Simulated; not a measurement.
# SiAs+ (triplet): PBE0, B3LYP over a scan of the distance Si1–As2, cc-pVDZ

How well do these functionals follow the top wave-function level for SiAs+ (triplet) over a scan of the distance Si1–As2?

Method: cc-pVDZ, all electrons in the functionals; program: unnamed code, Gaussian basis.

Plan: PBE0, B3LYP, at 1.893 Å; 2.052 Å; 2.324 Å; 2.518 Å; 2.859 Å; 3.267 Å; 3.661 Å; 4.283 Å; 5.015 Å; 6.163 Å; 7.878 Å.

3 further runs of the same task are left out: 2 for a known fault of the program, 1 that didn't finish. Runs told in other sessions of the task aren't counted.

## Step 1: What is computed

The geometry derives from a PBE0/def2-TZVP stationary point (not a proven minimum). One bond is set to the value named and the two fragments are kept rigid. No spin-orbit coupling is included. The filled d shell of As may be among the frozen orbitals whatever the setting's name suggests.

2 atoms, charge 1, spin multiplicity 3.

Atoms are counted from 1 here; the program's logs count them from 0.

Bond lengths: Si1–As2 2.324 Å.

As a file:

```xyz
2

Si    0.0000    0.0000    0.0000
As    0.0000    0.0000    2.3242
```

No dispersion term is added. B3LYP takes the VWN-RPA correlation.

The geometry shown and the zero of energy belong to the point 2.324 Å. The yardstick, FCI, and other wave-function levels (R restricted, U unrestricted, valence and pair active spaces) come from earlier runs.

## Step 2: PBE0, 1.893 Å

The input, in.yaml:

```yaml
crystal:
  periodic: [false, false, false]
  atoms:
    - {symbol: Si, position_ang: [0.000000, 0.000000, 0.000000]}
    - {symbol: As, position_ang: [0.000000, 0.000000, 1.893000]}
basis:
  gaussian: {orbitals: cc-pVDZ}
total_charge: 1
magnetization: {spin_polarized: true, initial_magnetization: 2}
hamiltonian: {xc: {name: PBE0}}
output: {orbitals: {seedname: orbitals}}
```

Launch:

```
$ dft run in.yaml --threads 1 --pin off --events-out ev --progress --plain --max-ram 4096MiB --backend cpu
```

Standard output:

```text
Functional definition: PBE0
  name "PBE0"
  cite "Adamo & Barone, J. Chem. Phys. 110, 6158 (1999) doi:10.1063/1.478522"
  cite "Perdew, Burke & Ernzerhof, Phys. Rev. Lett. 77, 3865 (1996) doi:10.1103/PhysRevLett.77.3865"
  parent pbe
  parameter a = 0.25
  parameter kappa = 0.804
  parameter beta = 0.06672455060314922
  exchange = (1 - a)*pbe_x(kappa = kappa, mu = beta*pi^2/3) + a*exact_x
  correlation = pbe_c(beta = beta)
514 factors; integrals over basis functions are off by at most 1.1e-3 eV
mean field evaluation 1: about -68693.9387 eV, gradient 1.3e1 eV
mean field evaluation 2: about -68692.8248 eV, gradient 1.8e1 eV
mean field evaluation 4: about -68695.3228 eV, gradient 6.1e-1 eV
mean field evaluation 8: about -68695.3283 eV, gradient 9.9e-3 eV
mean field evaluation 16: about -68695.2052 eV, gradient 8.4e-1 eV
mean field -68695.32830327 eV, -2524.5067517793 hartree, gradient 2.6e-5 eV, S^2 2.004470; 1 other end points of the search recorded, 0 dependent functions left out
reference -68695.32832236 eV, -2524.5067524809 hartree; 24, 22 occupied and 21, 23 virtual orbitals, 514 factors
Total energy: -68695.32832236 eV, -2524.5067524809 hartree
```

Run time: 1.6 s. Hardware: 1 thread of AMD EPYC 7R13, shared host.

From the report: ⟨S²⟩ of the determinant 2.004 (pure triplet: 2.00).

## Step 3: PBE0, 2.052 Å

in.yaml: that of step 2 with these lines changed.

```diff
@@ -4,3 +4,3 @@
     - {symbol: Si, position_ang: [0.000000, 0.000000, 0.000000]}
-    - {symbol: As, position_ang: [0.000000, 0.000000, 1.893000]}
+    - {symbol: As, position_ang: [0.000000, 0.000000, 2.052000]}
 basis:
```

Same command.

Standard output, shortened:

```text
Functional definition: PBE0
  name "PBE0"
  cite "Adamo & Barone, J. Chem. Phys. 110, 6158 (1999) doi:10.1063/1.478522"
  cite "Perdew, Burke & Ernzerhof, Phys. Rev. Lett. 77, 3865 (1996) doi:10.1103/PhysRevLett.77.3865"
  parent pbe
[...]
514 factors; integrals over basis functions are off by at most 8.8e-4 eV
[...]
mean field -68696.27702030 eV, -2524.5416164871 hartree, gradient 3.0e-6 eV, S^2 2.006015; 3 other end points of the search recorded, 0 dependent functions left out
reference -68696.27703947 eV, -2524.5416171917 hartree; 24, 22 occupied and 21, 23 virtual orbitals, 514 factors
Total energy: -68696.27703947 eV, -2524.5416171917 hartree
```

It took 2.3 s on 1 thread of AMD EPYC 7R13, shared host.

From the report: ⟨S²⟩ of the determinant 2.006 (pure triplet: 2.00).

## Step 4: PBE0, 2.324 Å

in.yaml: that of step 3 with these lines changed.

```diff
@@ -4,3 +4,3 @@
     - {symbol: Si, position_ang: [0.000000, 0.000000, 0.000000]}
-    - {symbol: As, position_ang: [0.000000, 0.000000, 2.052000]}
+    - {symbol: As, position_ang: [0.000000, 0.000000, 2.324200]}
 basis:
```

The command is unchanged.

Standard output:

```text
Functional definition: PBE0
  name "PBE0"
  cite "Adamo & Barone, J. Chem. Phys. 110, 6158 (1999) doi:10.1063/1.478522"
  cite "Perdew, Burke & Ernzerhof, Phys. Rev. Lett. 77, 3865 (1996) doi:10.1103/PhysRevLett.77.3865"
  parent pbe
  parameter a = 0.25
  parameter kappa = 0.804
  parameter beta = 0.06672455060314922
  exchange = (1 - a)*pbe_x(kappa = kappa, mu = beta*pi^2/3) + a*exact_x
  correlation = pbe_c(beta = beta)
514 factors; integrals over basis functions are off by at most 1.0e-3 eV
mean field evaluation 1: about -68696.2881 eV, gradient 8.6e0 eV
mean field evaluation 2: about -68695.8528 eV, gradient 1.1e1 eV
mean field evaluation 4: about -68696.9231 eV, gradient 3.4e-1 eV
mean field evaluation 8: about -68696.9237 eV, gradient 4.6e-3 eV
mean field evaluation 16: about -68696.9237 eV, gradient 1.4e-5 eV
mean field -68696.92374247 eV, -2524.5653830885 hartree, gradient 1.3e-5 eV, S^2 2.005068; 1 other end points of the search recorded, 0 dependent functions left out
reference -68696.92376219 eV, -2524.5653838131 hartree; 24, 22 occupied and 21, 23 virtual orbitals, 514 factors
Total energy: -68696.92376219 eV, -2524.5653838131 hartree
```

It took 1.4 s on 1 thread of AMD EPYC 7R13, shared host.

From the report: ⟨S²⟩ of the determinant 2.005 (pure triplet: 2.00).

## Step 5: PBE0, 2.518 Å

The input, in.yaml:

```yaml
crystal:
  periodic: [false, false, false]
  atoms:
    - {symbol: Si, position_ang: [0.000000, 0.000000, 0.000000]}
    - {symbol: As, position_ang: [0.000000, 0.000000, 2.518000]}
basis:
  gaussian: {orbitals: cc-pVDZ}
total_charge: 1
magnetization: {spin_polarized: true, initial_magnetization: 2}
hamiltonian: {xc: {name: PBE0}}
output: {forces: true, orbitals: {seedname: orbitals}}
```

The command is unchanged.

Standard output, shortened:

```text
Functional definition: PBE0
  name "PBE0"
  cite "Adamo & Barone, J. Chem. Phys. 110, 6158 (1999) doi:10.1063/1.478522"
  cite "Perdew, Burke & Ernzerhof, Phys. Rev. Lett. 77, 3865 (1996) doi:10.1103/PhysRevLett.77.3865"
  parent pbe
[...]
514 factors; integrals over basis functions are off by at most 1.2e-3 eV
[...]
mean field -68696.76685341 eV, -2524.5596175218 hartree, gradient 1.4e-5 eV, S^2 2.006227; 2 other end points of the search recorded, 0 dependent functions left out
[...]
reference -68696.76687334 eV, -2524.5596182543 hartree; 24, 22 occupied and 21, 23 virtual orbitals, 514 factors
Total energy: -68696.76687334 eV, -2524.5596182543 hartree
Atom 0 at     0.000000     0.000000     0.000000 Å, force    -0.000000     0.000000     1.572170 eV/Å
Atom 1 at     0.000000     0.000000     2.518000 Å, force    -0.000000    -0.000000    -1.572170 eV/Å
Dipole moment:    -0.000000    -0.000000    -0.812630 e Å
```

Wall time 1.9 s (1 thread of AMD EPYC 7R13, shared host).

From the report: ⟨S²⟩ of the determinant 2.006 (pure triplet: 2.00).

From 2.324 Å: +0.157 eV.

## Step 6: PBE0, 2.859 Å

in.yaml: that of step 5 with these lines changed.

```diff
@@ -4,3 +4,3 @@
     - {symbol: Si, position_ang: [0.000000, 0.000000, 0.000000]}
-    - {symbol: As, position_ang: [0.000000, 0.000000, 2.518000]}
+    - {symbol: As, position_ang: [0.000000, 0.000000, 2.859000]}
 basis:
```

Same command.

Standard output, shortened:

```text
Functional definition: PBE0
  name "PBE0"
  cite "Adamo & Barone, J. Chem. Phys. 110, 6158 (1999) doi:10.1063/1.478522"
  cite "Perdew, Burke & Ernzerhof, Phys. Rev. Lett. 77, 3865 (1996) doi:10.1103/PhysRevLett.77.3865"
  parent pbe
[...]
514 factors; integrals over basis functions are off by at most 9.9e-4 eV
[...]
mean field -68696.02728033 eV, -2524.5324387125 hartree, gradient 1.2e-5 eV, S^2 2.021449; 3 other end points of the search recorded, 0 dependent functions left out
[...]
reference -68696.02730097 eV, -2524.5324394709 hartree; 24, 22 occupied and 21, 23 virtual orbitals, 514 factors
Total energy: -68696.02730097 eV, -2524.5324394709 hartree
Atom 0 at     0.000000     0.000000     0.000000 Å, force     0.000000    -0.000000     2.441213 eV/Å
Atom 1 at     0.000000     0.000000     2.859000 Å, force    -0.000000     0.000000    -2.441213 eV/Å
Dipole moment:    -0.000000     0.000000    -1.075296 e Å
```

Wall time 1.9 s (1 thread of AMD EPYC 7R13, shared host).

From the report: ⟨S²⟩ of the determinant 2.021 (pure triplet: 2.00).

From 2.324 Å: +0.896 eV.

Orbitals, density, ELF and potential are computed afterwards from the orbital file.

Frontier orbitals at PBE0/cc-pVDZ (alpha spin), with the share of their density that lies nearest to each atom:

```
orbital  energy (eV)             lies on
   HOMO       -12.54  As2 82 %; Si1 18 %
   LUMO        -9.57  Si1 83 %; As2 17 %
```

ELF in a plane through or near 2 of the atoms.

Values, 10 rows by 14 columns:
```
0.00 0.00 0.00 0.00 0.00 0.00 0.01 0.02 0.02 0.03 0.02 0.01 0.00 0.00
0.00 0.01 0.08 0.16 0.11 0.05 0.08 0.15 0.18 0.24 0.24 0.13 0.02 0.00
0.00 0.11 0.48 0.70 0.51 0.25 0.26 0.31 0.43 0.57 0.59 0.39 0.12 0.01
0.03 0.53 0.94 0.98 0.73 0.53 0.71 0.58 0.58 0.49 0.70 0.76 0.35 0.05
0.12 0.80 0.99 0.92 0.35 0.26 0.86 0.74 0.25 0.59 0.19 0.78 0.55 0.10
0.15 0.84 1.00 0.81 0.73 0.63 0.83 0.76 0.27 0.45 0.26 0.76 0.59 0.12
0.08 0.71 0.98 0.98 0.24 0.20 0.83 0.69 0.40 0.24 0.43 0.80 0.47 0.08
0.01 0.30 0.80 0.92 0.75 0.46 0.49 0.44 0.59 0.67 0.75 0.60 0.23 0.02
0.00 0.06 0.31 0.51 0.35 0.16 0.18 0.26 0.34 0.46 0.47 0.29 0.08 0.00
0.00 0.00 0.01 0.03 0.02 0.01 0.03 0.06 0.08 0.10 0.09 0.04 0.00 0.00
```
The map spans 8.1 Å across and 5.2 Å up, centred on the molecule. Atoms in the plane (x, y in Å): Si1 (-1.4, 0.0), As2 (1.4, 0.0).

On the surface of density 0.002 e/bohr³ the electrostatic potential runs from 4.68 V near As2 to 7.73 V near Si1.

The spin density lies nearest to As2 83 %; Si1 17 %.

## Step 7: PBE0, 3.267 Å

in.yaml: that of step 6 with these lines changed.

```diff
@@ -4,3 +4,3 @@
     - {symbol: Si, position_ang: [0.000000, 0.000000, 0.000000]}
-    - {symbol: As, position_ang: [0.000000, 0.000000, 2.859000]}
+    - {symbol: As, position_ang: [0.000000, 0.000000, 3.267000]}
 basis:
```

The command is unchanged.

Standard output, shortened:

```text
Functional definition: PBE0
  name "PBE0"
  cite "Adamo & Barone, J. Chem. Phys. 110, 6158 (1999) doi:10.1063/1.478522"
  cite "Perdew, Burke & Ernzerhof, Phys. Rev. Lett. 77, 3865 (1996) doi:10.1103/PhysRevLett.77.3865"
  parent pbe
[...]
514 factors; integrals over basis functions are off by at most 8.8e-4 eV
[...]
mean field -68695.15711011 eV, -2524.5004605466 hartree, gradient 6.6e-6 eV, S^2 2.434479; 12 other end points of the search recorded, 0 dependent functions left out
[...]
reference -68695.15713180 eV, -2524.5004613438 hartree; 24, 22 occupied and 21, 23 virtual orbitals, 514 factors
Total energy: -68695.15713180 eV, -2524.5004613438 hartree
Atom 0 at     0.000000     0.000000     0.000000 Å, force    -0.000000     0.000000     1.536584 eV/Å
Atom 1 at     0.000000     0.000000     3.267000 Å, force     0.000000    -0.000000    -1.536584 eV/Å
Dipole moment:     0.001379     0.010300    -1.318460 e Å
```

It took 4.8 s on 1 thread of AMD EPYC 7R13, shared host.

From the report: ⟨S²⟩ of the determinant 2.434 (pure triplet: 2.00).

From 2.324 Å: +1.767 eV.

## Step 8: PBE0, 3.661 Å

The input, in.yaml:

```yaml
crystal:
  periodic: [false, false, false]
  atoms:
    - {symbol: Si, position_ang: [0.000000, 0.000000, 0.000000]}
    - {symbol: As, position_ang: [0.000000, 0.000000, 3.661000]}
basis:
  gaussian: {orbitals: cc-pVDZ}
total_charge: 1
magnetization: {spin_polarized: true, initial_magnetization: 2}
hamiltonian: {xc: {name: PBE0}}
output: {orbitals: {seedname: orbitals}}
```

Same command.

Standard output, shortened:

```text
Functional definition: PBE0
  name "PBE0"
  cite "Adamo & Barone, J. Chem. Phys. 110, 6158 (1999) doi:10.1063/1.478522"
  cite "Perdew, Burke & Ernzerhof, Phys. Rev. Lett. 77, 3865 (1996) doi:10.1103/PhysRevLett.77.3865"
  parent pbe
[...]
514 factors; integrals over basis functions are off by at most 3.6e-4 eV
[...]
mean field -68694.74465349 eV, -2524.4853030453 hartree, gradient 5.3e-6 eV, S^2 2.896354; 15 other end points of the search recorded, 0 dependent functions left out
reference -68694.74467615 eV, -2524.4853038781 hartree; 24, 22 occupied and 21, 23 virtual orbitals, 514 factors
Total energy: -68694.74467615 eV, -2524.4853038781 hartree
```

Run time: 12 s. Hardware: 1 thread of AMD EPYC 7R13, shared host.

From the report: ⟨S²⟩ of the determinant 2.896 (pure triplet: 2.00). The determinant of PBE0 (⟨S²⟩ 2.90) is far from a pure spin state, so its energy mixes those of several spin states; that is harmless only where they are near-degenerate.

From 2.324 Å: +2.179 eV.

## Step 9: PBE0, 4.283 Å

The input, in.yaml:

```yaml
crystal:
  periodic: [false, false, false]
  atoms:
    - {symbol: Si, position_ang: [0.000000, 0.000000, 0.000000]}
    - {symbol: As, position_ang: [0.000000, 0.000000, 4.283000]}
basis:
  gaussian: {orbitals: cc-pVDZ}
total_charge: 1
magnetization: {spin_polarized: true, initial_magnetization: 2}
hamiltonian: {xc: {name: PBE0}}
output: {forces: true, orbitals: {seedname: orbitals}}
```

Launched as before.

Standard output, shortened:

```text
Functional definition: PBE0
  name "PBE0"
  cite "Adamo & Barone, J. Chem. Phys. 110, 6158 (1999) doi:10.1063/1.478522"
  cite "Perdew, Burke & Ernzerhof, Phys. Rev. Lett. 77, 3865 (1996) doi:10.1103/PhysRevLett.77.3865"
  parent pbe
[...]
516 factors; integrals over basis functions are off by at most 1.7e-4 eV
[...]
mean field -68694.45888055 eV, -2524.4748010838 hartree, gradient 2.1e-6 eV, S^2 3.004605; 19 other end points of the search recorded, 0 dependent functions left out
[...]
reference -68694.45890480 eV, -2524.4748019747 hartree; 24, 22 occupied and 21, 23 virtual orbitals, 516 factors
Total energy: -68694.45890480 eV, -2524.4748019747 hartree
Atom 0 at     0.000000     0.000000     0.000000 Å, force     0.000000    -0.000000     0.329428 eV/Å
Atom 1 at     0.000000     0.000000     4.283000 Å, force    -0.000000     0.000000    -0.329428 eV/Å
Dipole moment:    -0.000000     0.000000    -1.905623 e Å
```

Run time: 18 s. Hardware: 1 thread of AMD EPYC 7R13, shared host.

From the report: ⟨S²⟩ of the determinant 3.005 (pure triplet: 2.00). The determinant of PBE0 (⟨S²⟩ 3.00) is far from a pure spin state, so its energy mixes those of several spin states; that is harmless only where they are near-degenerate.

From 2.324 Å: +2.465 eV.

## Step 10: PBE0, 5.015 Å

The input, in.yaml:

```yaml
crystal:
  periodic: [false, false, false]
  atoms:
    - {symbol: Si, position_ang: [0.000000, 0.000000, 0.000000]}
    - {symbol: As, position_ang: [0.000000, 0.000000, 5.015000]}
basis:
  gaussian: {orbitals: cc-pVDZ}
total_charge: 1
magnetization: {spin_polarized: true, initial_magnetization: 2}
hamiltonian: {xc: {name: PBE0}}
output: {orbitals: {seedname: orbitals}}
```

The command is unchanged.

Standard output, shortened:

```text
Functional definition: PBE0
  name "PBE0"
  cite "Adamo & Barone, J. Chem. Phys. 110, 6158 (1999) doi:10.1063/1.478522"
  cite "Perdew, Burke & Ernzerhof, Phys. Rev. Lett. 77, 3865 (1996) doi:10.1103/PhysRevLett.77.3865"
  parent pbe
[...]
514 factors; integrals over basis functions are off by at most 3.0e-4 eV
[...]
mean field -68694.29641016 eV, -2524.4688304069 hartree, gradient 1.9e-6 eV, S^2 3.006726; 11 other end points of the search recorded, 0 dependent functions left out
reference -68694.29643542 eV, -2524.4688313351 hartree; 24, 22 occupied and 21, 23 virtual orbitals, 514 factors
Total energy: -68694.29643542 eV, -2524.4688313351 hartree
```

It took 15 s on 1 thread of AMD EPYC 7R13, shared host.

From the report: ⟨S²⟩ of the determinant 3.007 (pure triplet: 2.00). The determinant of PBE0 (⟨S²⟩ 3.01) is far from a pure spin state, so its energy mixes those of several spin states; that is harmless only where they are near-degenerate.

From 2.324 Å: +2.627 eV.

## Step 11: PBE0, 6.163 Å

in.yaml: that of step 10 with these lines changed.

```diff
@@ -4,3 +4,3 @@
     - {symbol: Si, position_ang: [0.000000, 0.000000, 0.000000]}
-    - {symbol: As, position_ang: [0.000000, 0.000000, 5.015000]}
+    - {symbol: As, position_ang: [0.000000, 0.000000, 6.163000]}
 basis:
```

Launched as before.

Standard output, shortened:

```text
Functional definition: PBE0
  name "PBE0"
  cite "Adamo & Barone, J. Chem. Phys. 110, 6158 (1999) doi:10.1063/1.478522"
  cite "Perdew, Burke & Ernzerhof, Phys. Rev. Lett. 77, 3865 (1996) doi:10.1103/PhysRevLett.77.3865"
  parent pbe
[...]
514 factors; integrals over basis functions are off by at most 1.2e-4 eV
[...]
mean field -68694.23856370 eV, -2524.4667045888 hartree, gradient 3.3e-6 eV, S^2 3.007108; 17 other end points of the search recorded, 0 dependent functions left out
reference -68694.23859214 eV, -2524.4667056339 hartree; 24, 22 occupied and 21, 23 virtual orbitals, 514 factors
Total energy: -68694.23859214 eV, -2524.4667056339 hartree
```

Wall time 24 s (1 thread of AMD EPYC 7R13, shared host).

From the report: ⟨S²⟩ of the determinant 3.007 (pure triplet: 2.00). The determinant of PBE0 (⟨S²⟩ 3.01) is far from a pure spin state, so its energy mixes those of several spin states; that is harmless only where they are near-degenerate.

From 2.324 Å: +2.685 eV.

## Step 12: PBE0, 7.878 Å

The input, in.yaml:

```yaml
crystal:
  periodic: [false, false, false]
  atoms:
    - {symbol: Si, position_ang: [0.000000, 0.000000, 0.000000]}
    - {symbol: As, position_ang: [0.000000, 0.000000, 7.878000]}
basis:
  gaussian: {orbitals: cc-pVDZ}
total_charge: 1
magnetization: {spin_polarized: true, initial_magnetization: 2}
hamiltonian: {xc: {name: PBE0}}
output: {forces: true, orbitals: {seedname: orbitals}}
```

The command is unchanged.

Standard output, shortened:

```text
Functional definition: PBE0
  name "PBE0"
  cite "Adamo & Barone, J. Chem. Phys. 110, 6158 (1999) doi:10.1063/1.478522"
  cite "Perdew, Burke & Ernzerhof, Phys. Rev. Lett. 77, 3865 (1996) doi:10.1103/PhysRevLett.77.3865"
  parent pbe
[...]
514 factors; integrals over basis functions are off by at most 9.6e-5 eV
[...]
mean field -68694.28257496 eV, -2524.4683219726 hartree, gradient 2.1e-11 eV, S^2 3.007300; 9 other end points of the search recorded, 0 dependent functions left out
[...]
reference -68694.28260553 eV, -2524.4683230962 hartree; 24, 22 occupied and 21, 23 virtual orbitals, 514 factors
Total energy: -68694.28260553 eV, -2524.4683230962 hartree
Atom 0 at     0.000000     0.000000     0.000000 Å, force     0.000000    -0.000000    -0.029533 eV/Å
Atom 1 at     0.000000     0.000000     7.878000 Å, force    -0.000000     0.000000     0.029533 eV/Å
Dipole moment:    -0.000000    -0.000000    -3.492973 e Å
```

Wall time 14 s (1 thread of AMD EPYC 7R13, shared host).

From the report: ⟨S²⟩ of the determinant 3.007 (pure triplet: 2.00). The determinant of PBE0 (⟨S²⟩ 3.01) is far from a pure spin state, so its energy mixes those of several spin states; that is harmless only where they are near-degenerate.

From 2.324 Å: +2.641 eV.

## Step 13: B3LYP, 1.893 Å

The input, in.yaml:

```yaml
crystal:
  periodic: [false, false, false]
  atoms:
    - {symbol: Si, position_ang: [0.000000, 0.000000, 0.000000]}
    - {symbol: As, position_ang: [0.000000, 0.000000, 1.893000]}
basis:
  gaussian: {orbitals: cc-pVDZ}
total_charge: 1
magnetization: {spin_polarized: true, initial_magnetization: 2}
hamiltonian: {xc: {name: B3LYP}}
```

Same command.

Standard output, shortened:

```text
Functional definition: B3LYP
  name "B3LYP"
  cite "Stephens, Devlin, Chabalowski & Frisch, J. Phys. Chem. 98, 11623 (1994) doi:10.1021/j100096a001"
  cite "Becke, Phys. Rev. A 38, 3098 (1988) doi:10.1103/PhysRevA.38.3098"
  cite "Lee, Yang & Parr, Phys. Rev. B 37, 785 (1988) doi:10.1103/PhysRevB.37.785"
  cite "Vosko, Wilk & Nusair, Can. J. Phys. 58, 1200 (1980) doi:10.1139/p80-159"
[...]
514 factors; integrals over basis functions are off by at most 1.1e-3 eV
[...]
mean field -68707.61789232 eV, -2524.9583858468 hartree, gradient 1.9e-5 eV, S^2 2.003131; 2 other end points of the search recorded, 0 dependent functions left out
reference -68707.61806349 eV, -2524.9583921371 hartree; 24, 22 occupied and 21, 23 virtual orbitals, 514 factors
Total energy: -68707.61806349 eV, -2524.9583921371 hartree
```

Run time: 1.9 s. Hardware: 1 thread of AMD EPYC 7R13, shared host.

From the report: ⟨S²⟩ of the determinant 2.003 (pure triplet: 2.00).

## Step 14: B3LYP, 2.052 Å

in.yaml: that of step 13 with these lines changed.

```diff
@@ -4,3 +4,3 @@
     - {symbol: Si, position_ang: [0.000000, 0.000000, 0.000000]}
-    - {symbol: As, position_ang: [0.000000, 0.000000, 1.893000]}
+    - {symbol: As, position_ang: [0.000000, 0.000000, 2.052000]}
 basis:
```

Launched as before.

Standard output, shortened:

```text
Functional definition: B3LYP
  name "B3LYP"
  cite "Stephens, Devlin, Chabalowski & Frisch, J. Phys. Chem. 98, 11623 (1994) doi:10.1021/j100096a001"
  cite "Becke, Phys. Rev. A 38, 3098 (1988) doi:10.1103/PhysRevA.38.3098"
  cite "Lee, Yang & Parr, Phys. Rev. B 37, 785 (1988) doi:10.1103/PhysRevB.37.785"
  cite "Vosko, Wilk & Nusair, Can. J. Phys. 58, 1200 (1980) doi:10.1139/p80-159"
[...]
514 factors; integrals over basis functions are off by at most 8.8e-4 eV
[...]
mean field -68708.61202717 eV, -2524.9949196286 hartree, gradient 6.3e-6 eV, S^2 2.004020; 6 other end points of the search recorded, 0 dependent functions left out
reference -68708.61219983 eV, -2524.9949259737 hartree; 24, 22 occupied and 21, 23 virtual orbitals, 514 factors
Total energy: -68708.61219983 eV, -2524.9949259737 hartree
```

Wall time 4.5 s (1 thread of AMD EPYC 7R13, shared host).

From the report: ⟨S²⟩ of the determinant 2.004 (pure triplet: 2.00).

(Part 1 of 2 ends here.)
